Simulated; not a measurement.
**Tl: stress in a strained cell**

Aim: deform Tl (zz strain of +2 %) and compute stress, forces and field gradients with LAPW, PAW and all-electron datasets made for the crystal.

Method: DFT LDA, scalar-relativistic.

### 1 The system as given

Symmetry: P6_3/mmc, No. 194, hexagonal system. The conventional cell has a = 3.456 Å, b = 3.456 Å, c = 5.525 Å, α = 90.00°, β = 90.00°, γ = 120.00°. Tl (site symmetry -6m2) has 12 Tl at 3.41 to 3.46 Å as nearest neighbours.

Coordinates:

```
CELL_PARAMETERS angstrom
3.45600 0.00000 0.00000
-1.72800 2.99298 0.00000
0.00000 0.00000 5.52500
ATOMIC_POSITIONS crystal
Tl 0.33333 0.66667 0.25000
Tl 0.66667 0.33333 0.75000
```

Atoms are numbered in the order of the input: Tl1, Tl2.

### 2 After the deformation

Space group P6_3/mmc before, P6_3/mmc after.

### 3 LAPW, all electrons

input.yaml

```yaml
crystal:
  lattice:
    - [3.4559983565, 0.0, 0.0]
    - [-1.7279991783, 2.9929823722, 0.0]
    - [0.0, 0.0, 5.6355]
  atoms:
    - { symbol: Tl, position: [0.3333333333, 0.6666666667, 0.25] }
    - { symbol: Tl, position: [0.6666666667, 0.3333333333, 0.75] }
kpoints:
  mp_grid: { grid: [11, 11, 6] }
  band_path:
    path:
      - [0.0, 0.0, 0.0]
      - [0.5, 0.0, 0.0]
      - [0.3333333333, 0.3333333333, 0.0]
      - [0.0, 0.0, 0.0]
      - [0.0, 0.0, 0.5]
      - [0.5, 0.0, 0.5]
      - [0.3333333333, 0.3333333333, 0.5]
      - [0.0, 0.0, 0.5]
      - [0.5, 0.0, 0.5]
    npoints: 5
scf:
  occupations: { method: fermi_dirac, width: 0.05 }
hamiltonian:
  xc: lda
  pseudopotentials: { kind: all_electron, lapw: { basis_error: 0.0005 } }
output:
  forces: true
  stress: true
  eigenvalues: true
```

Run with:

```bash
> dft run input.yaml --threads 1 --pin off --max-ram 3072MiB --backend cpu --events-out ev --progress --plain --runs-dir out
```

The program printed, shortened:

```text
LAPW: plane waves up to 6.771 Å⁻¹, error target 5.0e-4 eV per atom; small_component_spin mean_spin; Tl in spheres of 1.726 Å, 35 of its electrons in bands, Dirac shells []
[...]
Pseudopotentials: kind: all_electron
Pseudopotential: Tl, LAPW, valence charge 35, Koelling and Harmon's equation, gaussian nucleus
Functional definition: SPW92
[...]
Crystal: 2 atoms, lattice volume = 58.292 Å³
Basis set: ecut = 174.69635591177052 eV, 313 PW (Γ), exchange–correlation at level 2
Bands: 42, of which v1, the nominal top of the filled ones, is band 35 counted from 1 (34 counted from 0)
Symmetry: 24 space group operations
Space group: P63/mmc (ITA 194), of the structure as read, at distance tolerance 3.9e-5 Å
k-points: 64 of 726
[...]
SCF iter   1: F=—  HF=-1100957.810424 eV  |F-HF|=—  |Δ(HF+E_count)|=         —  Δρ=3.51e-3  dr2=5.22e-3  ethr=7.40e-6  ⟨swp⟩=3.9  Hψ=17837  notcnv=0
[...]
SCF iter   6: F=-1100957.747401 eV  HF=-1100957.747401 eV  |F-HF|=2.35e-8  |Δ(HF+E_count)|=   3.82e-6  Δρ=6.50e-6  dr2=1.87e-8  ethr=4.60e-9  ⟨swp⟩=2.9  Hψ=8167  notcnv=0
[...]
NSCF: frozen V_eff on 41 k-points
SCF converged after 6 iterations
Free energy (F): -1100957.747401 eV
[...]
E sigma→0 (E₀):  -1100957.743507 eV
Entropy (-TS):   -0.007788 eV (-3.894 meV/atom)
Fermi energy:    14.833489 eV
[...]
--- Forces (eV/Å), atoms counted from 1 ---
  atom   1  Tl     0.00000000     0.00000000    -0.00000000
  atom   2  Tl    -0.00000000    -0.00000000     0.00000000
[...]
--- Stress (GPa, compression-positive) ---
       -2.209972      -0.000000       0.000000
       -0.000000      -2.209972       0.000000
        0.000000       0.000000      -2.970101
  P = ⅓ Tr σ = -2.4633 GPa (-24.633 kbar)
--- Band table (eV; the first three rows and the last of 64) ---
[...]
```

Wall time 13 s (1 thread of Intel Xeon 6975P-C (Granite Rapids), shared host); peak memory 0.43 GiB.

This run gives: pressure -2.46 GPa; no gap.

### 4 Frozen-core PAW

input.yaml

```yaml
crystal:
  lattice:
    - [3.4559983565, 0.0, 0.0]
    - [-1.7279991783, 2.9929823722, 0.0]
    - [0.0, 0.0, 5.6355]
  atoms:
    - { symbol: Tl, position: [0.3333333333, 0.6666666667, 0.25] }
    - { symbol: Tl, position: [0.6666666667, 0.3333333333, 0.75] }
kpoints:
  mp_grid: { grid: [11, 11, 6] }
scf:
  occupations: { method: fermi_dirac, width: 0.05 }
hamiltonian:
  xc: lda
  pseudopotentials: { kind: paw }
output:
  forces: true
  stress: true
  eigenvalues: true
  efg: { contact_densities: true }
  write_density: true
  write_potential: true
  elf: true
  volumetric_format: npy
```

Run with:

```bash
> dft run input.yaml --threads 1 --pin off --max-ram 3072MiB --backend cpu --events-out ev --progress --plain --runs-dir out
```

The program printed:

```text
Tl: output.efg is read without spin–orbit coupling, which moves field gradients at and beside such atoms by some per cent and up to a factor of two; PAW files take it under magnetization.noncollinear and magnetization.spin_orbit
Engine: dft
Pseudopotentials: kind: paw
Pseudopotential: Tl, paw, valence charge 13, recommended cutoff 420 eV (normal)
Functional definition: SPW92
  exchange = slater_x
  correlation = pw_c
Crystal: 2 atoms, lattice volume = 58.292 Å³
Basis set: ecut = 420 eV, 1105 PW (Γ)
Bands: 17, of which v1, the nominal top of the filled ones, is band 13 counted from 1 (12 counted from 0)
Symmetry: 24 space group operations
Space group: P63/mmc (ITA 194), of the structure as read, at distance tolerance 3.9e-5 Å
k-points: 64 of 726
Non-local potential: Tl, projectors of the file, l = 0: 2, l = 1: 2, l = 2: 2, l = 3: 1
PAW form: soft (Blöchl's): semilocal exchange-correlation on the pseudo side does not see the compensation charge
PAW frozen core: Tl, regenerated for the run's functional, and the local potential with it (the file was generated under x = pbe(κ = 0.804, μ = 0.2195149727645171), c = pbe(β = 0.06672455060314922))
PAW one-centre angular grid: Tl, 590 points (default); XC on 64 Gauss nodes
Initial density: superposition of atomic densities (neutral atoms: chi_scale 0, normalization atom), corrected by the library's trained network
Initial wavefunctions: pseudopotential atomic-orbital guess
Functional: x = slater, c = lda
SCF iter   1: F=—  HF=-22293.167561 eV  |F-HF|=—  |Δ(HF+E_count)|=         —  Δρ=4.89e-3  dr2=1.17e-2  ethr=1.77e-3  ⟨swp⟩=6.1  Hψ=5481  notcnv=0
preconditioner: auto → Kerker (q_TF=auto, 2.385 Å⁻¹)  [metal: Δε(μ)=0.043 eV  Ē_g=13.542 eV  σ=0.050 eV  W_gap=0.21  n_scr=22 (ndim 8)  ℏωp=24.8 eV  f_vac=0.000  D(μ)=0.93/eV (n_scr^D=2)]
SCF iter   2: F=—  HF=-22293.161917 eV  |F-HF|=—  |Δ(HF+E_count)|=   5.64e-3  Δρ=1.92e-3  dr2=1.91e-3  ethr=4.49e-5  ⟨swp⟩=2.8  Hψ=2509  notcnv=0
SCF iter   3: F=—  HF=-22293.161178 eV  |F-HF|=—  |Δ(HF+E_count)|=   7.38e-4  Δρ=2.47e-4  dr2=3.81e-5  ethr=7.33e-6  ⟨swp⟩=2.0  Hψ=1753  notcnv=0  defer=1
SCF iter   4: F=—  HF=-22293.161172 eV  |F-HF|=—  |Δ(HF+E_count)|=   6.52e-6  Δρ=8.45e-5  dr2=3.51e-6  ethr=1.47e-7  ⟨swp⟩=2.0  Hψ=1914  notcnv=0  defer=1
SCF iter   5: F=—  HF=-22293.161171 eV  |F-HF|=—  |Δ(HF+E_count)|=   8.44e-7  Δρ=2.71e-5  dr2=3.71e-7  ethr=1.35e-8  ⟨swp⟩=2.0  Hψ=1810  notcnv=0  defer=1
SCF iter   6: F=-22293.161171 eV  HF=-22293.161171 eV  |F-HF|=5.13e-9  |Δ(HF+E_count)|=   7.96e-8  Δρ=4.78e-6  dr2=1.79e-8  ethr=3.85e-10  ⟨swp⟩=7.5  Hψ=6624  notcnv=0
SCF 1 converged in 6 iterations: F = -22293.161171 eV  dr2 = 1.79e-8
SCF converged after 6 iterations
Free energy (F): -22293.161171 eV
Harris-Foulkes:  -22293.161171 eV  (|F-HF|=5.13e-9)
Internal energy: -22293.153378 eV  (E = F + TS)
E sigma→0 (E₀):  -22293.157274 eV
Entropy (-TS):   -0.007792 eV (-3.896 meV/atom)
Fermi energy:    9.708100 eV
--- Per-component energies (eV) ---
  E_band       = 0.977000
  E_kinetic    = 666.337553
  E_local      = -1776.335166  (includes V_loc(G=0)·N_el)
  E_nonlocal   = 642.663940
  E_hartree    = 651.822981
  E_xc         = -457.534582
  E_vxc        = -285.755579  (∫ρ·V_xc dr)
  E_paw        = -19735.977469  (= ΣΔE_a)
  E_vpaw       = -549.580829  (= ΣTr[D̂ρ^β])
  E_aug_tail   = 0.000065  (compensation charges beyond the density's cutoff)
  E_ewald      = -2283.847578
  E_core_change = -0.283122  (= ΣΔE_core)
  E_smearing   = -0.007792  (= −TS)
  E_closure    = 0.000000  (closes the sum)
  Σ components = -22293.161171   (vs F -22293.161171, Δ=0.00e0)
--- Forces (eV/Å), atoms counted from 1 ---
  atom   1  Tl    -0.00000000    -0.00000000     0.00000000
  atom   2  Tl     0.00000000     0.00000000    -0.00000000
  max |Σ_I F_I| component: 2.31e-18 eV/Å
--- Stress (GPa, compression-positive) ---
       -2.217314      -0.000000       0.000000
       -0.000000      -2.217314       0.000000
        0.000000       0.000000      -2.979218
  P = ⅓ Tr σ = -2.4713 GPa (-24.713 kbar)
--- PAW observables at the nuclei: V_zz in 10²¹ V/m², potentials from the cell's mean, atoms counted from 1 ---
  atom   1  Tl V_zz =    -0.180494   η = 0.0000   by run symmetry: allowed
            electrostatic potential = -17135.178906 V   contact ρ = 15225308.642671 e/Å³
  atom   2  Tl V_zz =    -0.180494   η = 0.0000   by run symmetry: allowed
            electrostatic potential = -17135.178906 V   contact ρ = 15225308.642671 e/Å³
--- Band table (eV; the first three rows and the last of 64) ---
  k-point 0: bands = ["-1.9430", "-1.7436", "-1.7050", "-1.7050", "-1.6573", "-1.6573", "-1.5671", "-1.5671", "-1.2657", "-1.2657", "-0.2081", "4.3839", "6.9146", "17.7630", "17.7630", "19.7552", "19.7552"]
  k-point 1: bands = ["-1.9260", "-1.7488", "-1.7222", "-1.7222", "-1.6702", "-1.6702", "-1.5265", "-1.5265", "-1.2760", "-1.2760", "-0.0610", "3.5080", "8.0814", "17.8778", "17.8778", "18.2336", "19.6105"]
  k-point 2: bands = ["-1.8805", "-1.7736", "-1.7372", "-1.7372", "-1.7002", "-1.7002", "-1.4474", "-1.4474", "-1.3098", "-1.3098", "0.3927", "2.2313", "10.2274", "15.4596", "18.2057", "18.2057", "19.2127"]
  k-point 63: bands = ["-1.8628", "-1.8628", "-1.6613", "-1.6613", "-1.5715", "-1.5715", "-1.4458", "-1.4458", "-1.2492", "-1.2492", "5.5194", "5.5194", "8.6810", "8.6810", "10.4465", "10.4465", "16.9098"]
```

It took 2.7 s on 1 thread of Intel Xeon 6975P-C (Granite Rapids), shared host; peak memory 0.42 GiB.

Result: pressure -2.47 GPa; no gap; Vzz Tl1 -0.18 (η = 0.00) (10²¹ V/m²).

Density in a lattice plane of the grid's cell (edges 3.46 and 5.64 Å, at 0.333 of the third edge), which holds Tl.

Values in e/Å³, 12 rows by 8 columns:
```
0.13 0.08 0.09 0.19 0.48 0.88 0.77 0.36
0.27 0.11 0.13 0.46 1.85 4.07 3.45 1.22
0.38 0.13 0.17 0.69 3.17 7.95 6.46 2.02
0.27 0.11 0.13 0.46 1.84 4.08 3.45 1.21
0.13 0.08 0.09 0.18 0.47 0.83 0.74 0.35
0.09 0.08 0.08 0.10 0.13 0.17 0.16 0.12
0.13 0.17 0.16 0.12 0.09 0.08 0.08 0.09
0.27 0.43 0.39 0.22 0.11 0.08 0.08 0.13
0.38 0.64 0.57 0.29 0.13 0.08 0.09 0.17
0.27 0.44 0.39 0.22 0.11 0.07 0.08 0.14
0.13 0.17 0.16 0.12 0.09 0.08 0.08 0.10
0.09 0.08 0.08 0.09 0.13 0.16 0.15 0.11
```
Columns run along the first of these edges and rows up along the second, over one cell in 8 and 12 even steps from the bottom left corner. Atoms in the plane (fractional): Tl at (0.67, 0.75).

ELF in the same plane.

Values, 12 rows by 8 columns:
```
0.24 0.14 0.16 0.28 0.36 0.40 0.39 0.34
0.32 0.17 0.22 0.36 0.36 0.12 0.18 0.40
0.34 0.19 0.24 0.39 0.20 0.02 0.02 0.34
0.32 0.17 0.22 0.36 0.36 0.13 0.18 0.40
0.24 0.14 0.16 0.28 0.36 0.41 0.40 0.34
0.15 0.16 0.16 0.16 0.22 0.27 0.26 0.20
0.24 0.30 0.28 0.21 0.15 0.14 0.14 0.17
0.32 0.36 0.35 0.30 0.20 0.14 0.15 0.24
0.34 0.39 0.38 0.32 0.22 0.14 0.16 0.26
0.32 0.36 0.35 0.30 0.20 0.14 0.15 0.24
0.24 0.29 0.28 0.21 0.15 0.14 0.14 0.17
0.15 0.15 0.15 0.15 0.22 0.27 0.26 0.19
```
Columns run along the first of these edges and rows up along the second, over one cell in 8 and 12 even steps from the bottom left corner. Atoms in the plane (fractional): Tl at (0.67, 0.75).

Both are smooth fields of the valence electrons: close to the nuclei they are not physical.

### 5 Datasets made for this crystal

input.yaml, as its differences from that of step 4:

```diff
@@ -14,3 +14,3 @@
   xc: lda
-  pseudopotentials: { kind: paw }
+  pseudopotentials: { kind: all_electron, datasets: crystal }
 output:
@@ -20,5 +20 @@
   efg: { contact_densities: true }
-  write_density: true
-  write_potential: true
-  elf: true
-  volumetric_format: npy
```

Run with:

```bash
> dft run input.yaml --threads 1 --pin off --max-ram 3072MiB --backend cpu --events-out ev --progress --plain --runs-dir out
```

The program printed, shortened:

```text
[...]
band count auto-derived: 18 (N_el = 26.0; filled up to band 13; 17 by the electrons, moments and atoms)
Tl: output.efg is read without spin–orbit coupling, which moves field gradients at and beside such atoms by some per cent and up to a factor of two; PAW files take it under magnetization.noncollinear and magnetization.spin_orbit
[...]
Pseudopotentials: kind: all_electron
Pseudopotential: Tl, paw, valence charge 13, recommended cutoff 260 eV (normal), Koelling and Harmon's equation, gaussian nucleus
Functional definition: SPW92
[...]
Crystal: 2 atoms, lattice volume = 58.292 Å³
Basis set: ecut = 260 eV, 549 PW (Γ)
Bands: 18, of which v1, the nominal top of the filled ones, is band 13 counted from 1 (12 counted from 0)
Symmetry: 24 space group operations
Space group: P63/mmc (ITA 194), of the structure as read, at distance tolerance 3.9e-5 Å
k-points: 64 of 726
[...]
--- Forces (eV/Å), atoms counted from 1 ---
  atom   1  Tl    -0.00000000    -0.00000000     0.00000000
  atom   2  Tl     0.00000000     0.00000000    -0.00000000
[...]
--- Stress (GPa, compression-positive) ---
       -2.210194      -0.000000       0.000000
        0.000000      -2.210194       0.000000
        0.000000       0.000000      -2.970341
  P = ⅓ Tr σ = -2.4636 GPa (-24.636 kbar)
--- PAW observables at the nuclei: V_zz in 10²¹ V/m², potentials from the cell's mean, atoms counted from 1 ---
  atom   1  Tl V_zz =    -0.181493   η = 0.0000   by run symmetry: allowed
            electrostatic potential = -17128.634456 V   contact ρ = 15214806.347127 e/Å³
  atom   2  Tl V_zz =    -0.181493   η = 0.0000   by run symmetry: allowed
            electrostatic potential = -17128.634456 V   contact ρ = 15214806.347127 e/Å³
--- Band table (eV; the first three rows and the last of 64) ---
  k-point 0: bands = ["3.1830", "3.3826", "3.4213", "3.4213", "3.4691", "3.4691", "3.5592", "3.5592", "3.8609", "3.8609", "4.9183", "9.5115", "12.0395", "22.8875", "22.8875", "24.8796"]
[...]
```

Run time: 3.7 s. Hardware: 1 thread of Intel Xeon 6975P-C (Granite Rapids), shared host; peak memory 0.41 GiB.

Read from it: pressure -2.46 GPa; no gap; Vzz Tl1 -0.18 (η = 0.00) (10²¹ V/m²).

### 6 Side by side

Stress (GPa, compression positive):

| method | xx | yy | zz | yz | xz | xy |
| --- | --- | --- | --- | --- | --- | --- |
| LAPW | -2.21 | -2.21 | -2.97 | 0.00 | 0.00 | 0.00 |
| PAW | -2.22 | -2.22 | -2.98 | 0.00 | 0.00 | 0.00 |
| crystal datasets | -2.21 | -2.21 | -2.97 | 0.00 | 0.00 | 0.00 |

```
          method  pressure (GPa)  Vzz Tl1 (10²¹ V/m²)  SCF cycles, all passes
            LAPW           -2.46                    –                       6
             PAW           -2.47                -0.18                       6
crystal datasets           -2.46                -0.18                       8
```

### 7 Outcome

| quantity | value |
| --- | --- |
| pressure | LAPW -2.46, PAW -2.47, crystal datasets -2.46 GPa |
| largest shear or deviatoric stress (LAPW) | 0.51 GPa |

In words: The largest part of the stress beyond the pressure is 0.51 GPa in size, in the zz component; the atoms are carried along and not relaxed. No run of the undeformed cell stands beside it, so the pressure holds what the given cell had before the change. PAW: stress within 0.01 GPa of LAPW. Crystal datasets: stress within 0.01 GPa of LAPW. Spin-orbit coupling is left out, though the cell holds Tl; in elements this heavy it can shift bands and gaps by tenths of an eV.
